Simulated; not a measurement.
# BeH₃+ (singlet): from Hartree-Fock to the top rungs at scale of all distances = 2.026, cc-pVTZ

How much of the correlation energy of BeH₃+ (singlet) does each wave-function method recover here?

The runs use an electronic-structure code, Gaussian basis; cc-pVTZ, core rule «outside noble gas», up to 1 orbitals frozen.

The runs, in order: UHF; CCSD(T) on RHF; CCSD(T) on UHF; BCCD(T) on RHF; CCSDT(Q) on RHF; CCSDT(Q) on UHF; CASSCF and NEVPT2, 2 electrons in 2 orbitals; CASSCF and MRCISD+Q, 4 electrons in 7 orbitals; CASSCF and NEVPT2, 4 electrons in 7 orbitals; Full CI.

23 further runs of the same task are left out: 10 for a known fault of the program, 10 that didn't finish, 3 set aside as unsound or not needed. Runs told in other sessions of the task aren't counted.

### Step 1. The geometry

The geometry derives from a PBE0/def2-TZVP stationary point (not a proven minimum). All distances are scaled together.

4 atoms, charge 1, spin multiplicity 1.

Atoms are counted from 1 here; the program's logs count them from 0.

No contacts short enough for the rule that draws bonds.

In the tables R marks a restricted determinant and U an unrestricted one; 'pair' is the active space of 2 electrons in 2 orbitals; 'valence' is the active space of 4 electrons in 7 orbitals; energies count from the table's Hartree-Fock row.

### Step 2. UHF

in.yaml

```yaml
crystal:
  periodic: [false, false, false]
  atoms:
    - {symbol: Be, position_ang: [0.000000, 0.000000, 0.331975]}
    - {symbol: H, position_ang: [0.000000, 0.790877, -2.982813]}
    - {symbol: H, position_ang: [0.000000, 0.000000, 2.997376]}
    - {symbol: H, position_ang: [0.000000, -0.790877, -2.982813]}
basis:
  gaussian: {orbitals: cc-pVTZ}
total_charge: 1
magnetization: {spin_polarized: true, initial_magnetization: 0}
hamiltonian: {xc: hf}
output: {orbitals: {seedname: orbitals}}
```

Launch:

```
> dft run in.yaml --threads 1 --pin off --events-out ev --progress --plain --max-ram 2393MiB
```

Log:

```text
Functional definition: HF
  name "HF"
  cite "Fock, Z. Phys. 61, 126 (1930) doi:10.1007/BF01340294"
  parent pbe
  exchange = exact_x
  correlation = 0
374 factors; their error is unknown
mean field evaluation 1: about -426.8485 eV, gradient 4.8e0 eV
mean field evaluation 2: about -427.4994 eV, gradient 2.1e0 eV
mean field evaluation 4: about -427.5745 eV, gradient 9.8e-2 eV
mean field evaluation 8: about -427.5657 eV, gradient 9.5e-6 eV
mean field evaluation 16: about -429.4064 eV, gradient 2.3e-1 eV
mean field evaluation 32: about -430.0573 eV, gradient 5.6e-5 eV
mean field evaluation 64: about -427.5656 eV, gradient 1.2e-1 eV
mean field evaluation 96: about -423.7568 eV, gradient 5.5e0 eV
mean field -430.05727049 eV, -15.8043131872 hartree, gradient 2.1e-5 eV, S^2 1.564464; 8 other end points of the search recorded, 0 dependent functions left out
reference -430.05727049 eV, -15.8043131872 hartree; 3, 3 occupied and 69, 69 virtual orbitals, 374 factors
Total energy: -430.05727049 eV, -15.8043131872 hartree
```

Run time: 0.57 s. Hardware: 1 thread of Arm Neoverse V1, shared host.

From the report: ⟨S²⟩ of the determinant 1.564 (pure singlet: 0.00). The determinant of HF (⟨S²⟩ 1.56) is far from a pure spin state, so its energy mixes those of several spin states; that is harmless only where they are near-degenerate.

The unrestricted solution breaks the spin symmetry, so the restricted determinant is unstable here.

### Step 3. CCSD(T) on RHF

Changes to in.yaml since step 2:

```diff
@@ -10,4 +10,4 @@
 total_charge: 1
-magnetization: {spin_polarized: true, initial_magnetization: 0}
-hamiltonian: {xc: hf}
-output: {orbitals: {seedname: orbitals}}
+magnetization: {spin_polarized: false}
+correlation: {method: ccsd_t, electrons: outside_noble_gas}
+output: {forces: true}
```

Same command.

Log:

```text
Functional definition: HF
  name "HF"
  cite "Fock, Z. Phys. 61, 126 (1930) doi:10.1007/BF01340294"
  parent pbe
  exchange = exact_x
  correlation = 0
385 factors; integrals over basis functions are off by at most 1.3e-3 eV
mean field evaluation 1: about -426.8457 eV, gradient 6.8e0 eV
mean field evaluation 2: about -426.8410 eV, gradient 6.8e0 eV
mean field evaluation 4: about -427.5563 eV, gradient 8.9e-1 eV
mean field evaluation 8: about -427.5657 eV, gradient 9.4e-4 eV
mean field evaluation 16: about -427.5657 eV, gradient 5.6e-6 eV
mean field -427.56567914 eV, -15.7127488939 hartree, gradient 5.6e-6 eV, S^2 0.000000; 0 other end points of the search recorded, 0 dependent functions left out; unrestricted orbitals would lower it
mean field evaluation 32: about -429.4368 eV, gradient 2.2e0 eV
mean field evaluation 64: about -428.0378 eV, gradient 2.9e0 eV
mean field evaluation 96: about -430.0567 eV, gradient 2.8e-1 eV
mean field evaluation 128: about -430.0573 eV, gradient 4.4e-3 eV
unrestricted determinant -430.05726928 eV, -15.8043131426 hartree, S^2 1.5645
1 core orbitals not correlated: weight in the atoms' cores, before any rotation towards them, 1.000 or more for the frozen orbitals, at most 0.000 for the correlated occupied ones
reference -427.56567914 eV, -15.7127488939 hartree; 2, 2 occupied and 69, 69 virtual orbitals, 385 factors
second order -2.36765093 eV of doubles, -0.00000000 eV of singles
cycle   1  -2.88864880 eV  change   -6.3e-1 eV  update   1.4e-1
cycle   2  -3.81943946 eV  change   -9.3e-1 eV  update   9.2e-2
cycle   3  -3.85872683 eV  change   -3.9e-2 eV  update   2.7e-2
cycle   4  -3.86905602 eV  change   -1.0e-2 eV  update   1.5e-2
cycle   5  -3.89405806 eV  change   -2.5e-2 eV  update   6.8e-3
cycle   6  -3.89944874 eV  change   -5.4e-3 eV  update   3.6e-3
cycle   7  -3.89172541 eV  change    7.7e-3 eV  update   1.9e-3
cycle   8  -3.89266334 eV  change   -9.4e-4 eV  update   8.9e-4
cycle   9  -3.89420630 eV  change   -1.5e-3 eV  update   2.6e-4
cycle  10  -3.89349614 eV  change    7.1e-4 eV  update   1.2e-4
cycle  11  -3.89368619 eV  change   -1.9e-4 eV  update   4.8e-5
cycle  12  -3.89367110 eV  change    1.5e-5 eV  update   1.7e-5
cycle  13  -3.89369540 eV  change   -2.4e-5 eV  update   6.6e-6
cycle  14  -3.89369403 eV  change    1.4e-6 eV  update   1.9e-6
perturbative correction -0.02707214 eV, -0.0009948829 hartree
WARN: these amplitudes may be one of several solutions (largest doubles amplitude 0.44, level shift 0.62 eV)
the calculation of the forces begins
Total energy: -431.48644531 eV, -15.8568343931 hartree
Atom 0 at     0.000000     0.000000     0.331975 Å, force     0.000000    -0.000000     0.827995 eV/Å
Atom 1 at     0.000000     0.790877    -2.982813 Å, force    -0.000000    -3.195453     0.110867 eV/Å
Atom 2 at     0.000000     0.000000     2.997376 Å, force    -0.000000     0.000000    -1.049728 eV/Å
Atom 3 at     0.000000    -0.790877    -2.982813 Å, force     0.000000     3.195453     0.110867 eV/Å
Dipole moment:    -0.000000     0.000000     0.484692 e Å
```

It took 2.6 s on 1 thread of Arm Neoverse V1, shared host.

From the report: correlation -3.9208 eV; T1 0.062; largest double amplitude 0.44. The report flags that the cluster equations may have other roots.

### Step 4. CCSD(T) on UHF

Changes to in.yaml since step 3:

```diff
@@ -10,3 +10,3 @@
 total_charge: 1
-magnetization: {spin_polarized: false}
+magnetization: {spin_polarized: true, initial_magnetization: 0}
 correlation: {method: ccsd_t, electrons: outside_noble_gas}
```

Launched as before.

Log:

```text
Functional definition: HF
  name "HF"
  cite "Fock, Z. Phys. 61, 126 (1930) doi:10.1007/BF01340294"
  parent pbe
  exchange = exact_x
  correlation = 0
385 factors; integrals over basis functions are off by at most 1.3e-3 eV
mean field evaluation 1: about -426.8457 eV, gradient 4.8e0 eV
mean field evaluation 2: about -426.8410 eV, gradient 4.8e0 eV
mean field evaluation 4: about -427.5562 eV, gradient 6.3e-1 eV
mean field evaluation 8: about -427.5657 eV, gradient 6.8e-4 eV
mean field evaluation 16: about -429.4062 eV, gradient 2.1e-1 eV
mean field evaluation 32: about -430.0578 eV, gradient 5.1e-2 eV
mean field evaluation 64: about -427.4980 eV, gradient 2.1e0 eV
mean field evaluation 96: about -422.7897 eV, gradient 1.2e1 eV
mean field evaluation 128: about -428.4970 eV, gradient 6.8e-4 eV
mean field evaluation 160: about -421.6082 eV, gradient 1.3e1 eV
mean field evaluation 192: about -428.4970 eV, gradient 1.8e-2 eV
mean field evaluation 224: about -430.0573 eV, gradient 2.5e-3 eV
mean field evaluation 256: about -430.0573 eV, gradient 1.8e-3 eV
mean field evaluation 288: about -429.9767 eV, gradient 1.4e0 eV
mean field evaluation 320: about -429.4064 eV, gradient 1.4e-1 eV
mean field evaluation 352: about -425.8397 eV, gradient 5.0e-2 eV
mean field evaluation 384: about -428.4973 eV, gradient 6.6e-1 eV
mean field evaluation 416: about -428.4970 eV, gradient 5.1e-4 eV
mean field evaluation 448: about -426.9190 eV, gradient 1.6e0 eV
mean field -430.05726928 eV, -15.8043131426 hartree, gradient 3.8e-6 eV, S^2 1.564465; 14 other end points of the search recorded, 0 dependent functions left out
determinant -430.05726928 eV, -15.8043131426 hartree, with singles and doubles -431.26599902 eV, -15.8487331413 hartree
determinant -428.49703376 eV, -15.7469755451 hartree, with singles and doubles -428.58786010 eV, -15.7503133513 hartree
determinant -426.92150596 eV, -15.6890759662 hartree, with singles and doubles -429.02260066 eV, -15.7662897721 hartree
determinant -430.05726928 eV, -15.8043131426 hartree, with singles and doubles -431.27443376 eV, -15.8490431122 hartree
determinant -428.49703376 eV, -15.7469755451 hartree, with singles and doubles -428.59229514 eV, -15.7504763363 hartree
determinant -426.92150596 eV, -15.6890759662 hartree, with singles and doubles -428.98706354 eV, -15.7649838071 hartree
determinant -429.40660671 eV, -15.7804017343 hartree, with singles and doubles -431.28484489 eV, -15.8494257142 hartree
determinant -430.05726928 eV, -15.8043131426 hartree, with singles and doubles -431.46599347 eV, -15.8560828020 hartree
determinant -429.40660671 eV, -15.7804017343 hartree, with singles and doubles -431.46169290 eV, -15.8559247590 hartree
determinant -427.56567914 eV, -15.7127488939 hartree, with singles and doubles -431.45995449 eV, -15.8558608735 hartree
1 core orbitals not correlated: weight in the atoms' cores, before any rotation towards them, 1.000 or more for the frozen orbitals, at most 0.000 for the correlated occupied ones
reference -430.05726928 eV, -15.8043131426 hartree; 2, 2 occupied and 69, 69 virtual orbitals, 385 factors
second order -0.33126428 eV of doubles, -0.00000000 eV of singles
cycle   1  -1.40872429 eV  change   -9.3e-8 eV  update   3.3e-6
cycle   2  -1.40872453 eV  change   -2.3e-7 eV  update   3.0e-6
cycle   3  -1.40872543 eV  change   -9.1e-7 eV  update   2.8e-6
cycle   4  -1.40872542 eV  change    1.1e-8 eV  update   2.3e-6
cycle   5  -1.40872406 eV  change    1.4e-6 eV  update   2.0e-6
cycle   6  -1.40872233 eV  change    1.7e-6 eV  update   1.7e-6
cycle   7  -1.40871842 eV  change    3.9e-6 eV  update   1.5e-6
cycle   8  -1.40871292 eV  change    5.5e-6 eV  update   1.2e-6
cycle   9  -1.40870762 eV  change    5.3e-6 eV  update   9.1e-7
cycle  10  -1.40870428 eV  change    3.3e-6 eV  update   6.3e-7
cycle  11  -1.40870147 eV  change    2.8e-6 eV  update   4.5e-7
cycle  12  -1.40870007 eV  change    1.4e-6 eV  update   3.0e-7
perturbative correction -0.01343492 eV, -0.0004937241 hartree
the calculation of the forces begins
WARN: the results are in doubt because the forces break the atoms' symmetry
Total energy: -431.47940426 eV, -15.8565756394 hartree
Atom 0 at     0.000000     0.000000     0.331975 Å, force     0.000000     0.008693     0.854631 eV/Å
Atom 1 at     0.000000     0.790877    -2.982813 Å, force     0.000000    -3.209807     0.124049 eV/Å
Atom 2 at     0.000000     0.000000     2.997376 Å, force    -0.000000     0.000156    -1.065114 eV/Å
Atom 3 at     0.000000    -0.790877    -2.982813 Å, force     0.000000     3.200958     0.086435 eV/Å
Dipole moment:     0.000000    -0.000214     0.490456 e Å
In doubt: the forces break the atoms' symmetry
```

Wall time 15 s (1 thread of Arm Neoverse V1, shared host); peak memory 0.36 GiB.

From the report: ⟨S²⟩ of the determinant 1.564 (pure singlet: 0.00); correlation -1.4221 eV; T1 0.204; largest double amplitude 0.36. Mind the lines of doubt at the end of the log.

### Step 5. BCCD(T) on RHF

Changes to in.yaml since step 4:

```diff
@@ -10,4 +10,3 @@
 total_charge: 1
-magnetization: {spin_polarized: true, initial_magnetization: 0}
-correlation: {method: ccsd_t, electrons: outside_noble_gas}
-output: {forces: true}
+magnetization: {spin_polarized: false}
+correlation: {method: bccd_t, electrons: outside_noble_gas}
```

The command is unchanged.

Log:

```text
Functional definition: HF
  name "HF"
  cite "Fock, Z. Phys. 61, 126 (1930) doi:10.1007/BF01340294"
  parent pbe
  exchange = exact_x
  correlation = 0
385 factors; integrals over basis functions are off by at most 1.3e-3 eV
mean field evaluation 1: about -426.8457 eV, gradient 6.8e0 eV
mean field evaluation 2: about -426.8410 eV, gradient 6.8e0 eV
mean field evaluation 4: about -427.5563 eV, gradient 8.9e-1 eV
mean field evaluation 8: about -427.5657 eV, gradient 9.4e-4 eV
mean field evaluation 16: about -427.5657 eV, gradient 5.6e-6 eV
mean field -427.56567914 eV, -15.7127488939 hartree, gradient 5.6e-6 eV, S^2 0.000000; 0 other end points of the search recorded, 0 dependent functions left out; unrestricted orbitals would lower it
mean field evaluation 32: about -429.4368 eV, gradient 2.2e0 eV
mean field evaluation 64: about -428.0378 eV, gradient 2.9e0 eV
mean field evaluation 96: about -430.0567 eV, gradient 2.8e-1 eV
mean field evaluation 128: about -430.0573 eV, gradient 4.4e-3 eV
unrestricted determinant -430.05726928 eV, -15.8043131426 hartree, S^2 1.5645
1 core orbitals not correlated: weight in the atoms' cores, before any rotation towards them, 1.000 or more for the frozen orbitals, at most 0.000 for the correlated occupied ones
reference -427.56567914 eV, -15.7127488939 hartree; 2, 2 occupied and 69, 69 virtual orbitals, 385 factors
second order -2.36765093 eV of doubles, -0.00000000 eV of singles
cycle   1  -2.92557540 eV  change   -6.7e-1 eV  update   1.4e-1
cycle   2  -3.76467805 eV  change   -8.4e-1 eV  update   9.1e-2
cycle   3  -3.89550152 eV  change   -1.3e-1 eV  update   4.0e-2
cycle   4  -3.85798289 eV  change    3.8e-2 eV  update   1.7e-2
cycle   5  -3.90059799 eV  change   -4.3e-2 eV  update   8.5e-3
cycle   6  -3.90466228 eV  change   -4.1e-3 eV  update   3.6e-3
cycle   7  -3.89635097 eV  change    8.3e-3 eV  update   1.8e-3
cycle   8  -3.89742877 eV  change   -1.1e-3 eV  update   6.8e-4
cycle   9  -3.89875743 eV  change   -1.3e-3 eV  update   2.3e-4
cycle  10  -3.89817009 eV  change    5.9e-4 eV  update   1.1e-4
cycle  11  -3.89834495 eV  change   -1.7e-4 eV  update   4.6e-5
cycle  12  -3.89833673 eV  change    8.2e-6 eV  update   2.0e-5
cycle  13  -3.89834945 eV  change   -1.3e-5 eV  update   8.8e-6
cycle  14  -3.89835147 eV  change   -2.0e-6 eV  update   4.2e-6
perturbative correction -0.02021434 eV, -0.0007428632 hartree
WARN: these amplitudes may be one of several solutions (largest doubles amplitude 0.42, level shift 0.62 eV)
Total energy: -431.48424495 eV, -15.8567535313 hartree
```

Run time: 1.5 s. Hardware: 1 thread of Arm Neoverse V1, shared host.

From the report: correlation -3.9186 eV; largest double amplitude 0.42. The report flags that the cluster equations may have other roots.

### Step 6. CCSDT(Q) on RHF

Changes to in.yaml since step 5:

```diff
@@ -11,2 +11,2 @@
 magnetization: {spin_polarized: false}
-correlation: {method: bccd_t, electrons: outside_noble_gas}
+correlation: {method: ccsdt_q, electrons: outside_noble_gas}
```

The command is unchanged.

Log:

```text
Functional definition: HF
  name "HF"
  cite "Fock, Z. Phys. 61, 126 (1930) doi:10.1007/BF01340294"
  parent pbe
  exchange = exact_x
  correlation = 0
806 factors; integrals over basis functions are off by at most 2.0e-7 eV
mean field evaluation 1: about -426.8455 eV, gradient 6.8e0 eV
mean field evaluation 2: about -426.8410 eV, gradient 6.8e0 eV
mean field evaluation 4: about -427.5562 eV, gradient 8.9e-1 eV
mean field evaluation 8: about -427.5657 eV, gradient 9.3e-4 eV
mean field evaluation 16: about -427.5657 eV, gradient 5.5e-6 eV
mean field -427.56567485 eV, -15.7127487361 hartree, gradient 5.5e-6 eV, S^2 0.000000; 0 other end points of the search recorded, 0 dependent functions left out; unrestricted orbitals would lower it
mean field evaluation 32: about -429.3890 eV, gradient 2.1e0 eV
mean field evaluation 64: about -428.0376 eV, gradient 2.9e0 eV
mean field evaluation 96: about -430.0565 eV, gradient 2.8e-1 eV
mean field evaluation 128: about -430.0533 eV, gradient 1.1e-1 eV
unrestricted determinant -430.05727214 eV, -15.8043132480 hartree, S^2 1.5645
1 core orbitals not correlated: weight in the atoms' cores, before any rotation towards them, 1.000 or more for the frozen orbitals, at most 0.000 for the correlated occupied ones
reference -427.56567485 eV, -15.7127487361 hartree; 2, 2 occupied and 69, 69 virtual orbitals, 806 factors
second order -2.36769624 eV of doubles, -0.00000000 eV of singles
cycle   1  -2.88865514 eV  change   -6.3e-1 eV  update   1.4e-1
cycle   2  -3.85549990 eV  change   -9.7e-1 eV  update   9.3e-2
cycle   3  -3.88578095 eV  change   -3.0e-2 eV  update   2.7e-2
cycle   4  -3.89207433 eV  change   -6.3e-3 eV  update   1.6e-2
cycle   5  -3.91852167 eV  change   -2.6e-2 eV  update   7.9e-3
cycle   6  -3.92606058 eV  change   -7.5e-3 eV  update   4.1e-3
cycle   7  -3.91860521 eV  change    7.5e-3 eV  update   2.2e-3
cycle   8  -3.91719363 eV  change    1.4e-3 eV  update   1.0e-3
cycle   9  -3.91995618 eV  change   -2.8e-3 eV  update   4.0e-4
cycle  10  -3.91956520 eV  change    3.9e-4 eV  update   1.7e-4
cycle  11  -3.91976342 eV  change   -2.0e-4 eV  update   5.7e-5
cycle  12  -3.91973044 eV  change    3.3e-5 eV  update   2.2e-5
cycle  13  -3.91973551 eV  change   -5.1e-6 eV  update   7.9e-6
cycle  14  -3.91974574 eV  change   -1.0e-5 eV  update   4.2e-6
cycle  15  -3.91974660 eV  change   -8.6e-7 eV  update   1.8e-6
cycle  16  -3.91974540 eV  change    1.2e-6 eV  update   1.0e-6
cycle  17  -3.91974461 eV  change    7.9e-7 eV  update   6.6e-7
cycle  18  -3.91974415 eV  change    4.6e-7 eV  update   2.8e-7
perturbative correction -0.00175389 eV, -0.0000644544 hartree
WARN: these amplitudes may be one of several solutions (largest doubles amplitude 0.44, level shift 0.62 eV)
Total energy: -431.48717289 eV, -15.8568611312 hartree
```

Run time: 12 s. Hardware: 1 thread of Arm Neoverse V1, shared host; peak memory 0.27 GiB.

From the report: correlation -3.9215 eV; T1 0.062; largest double amplitude 0.44. The report flags that the cluster equations may have other roots.

(Part 1 of 2 ends here.)
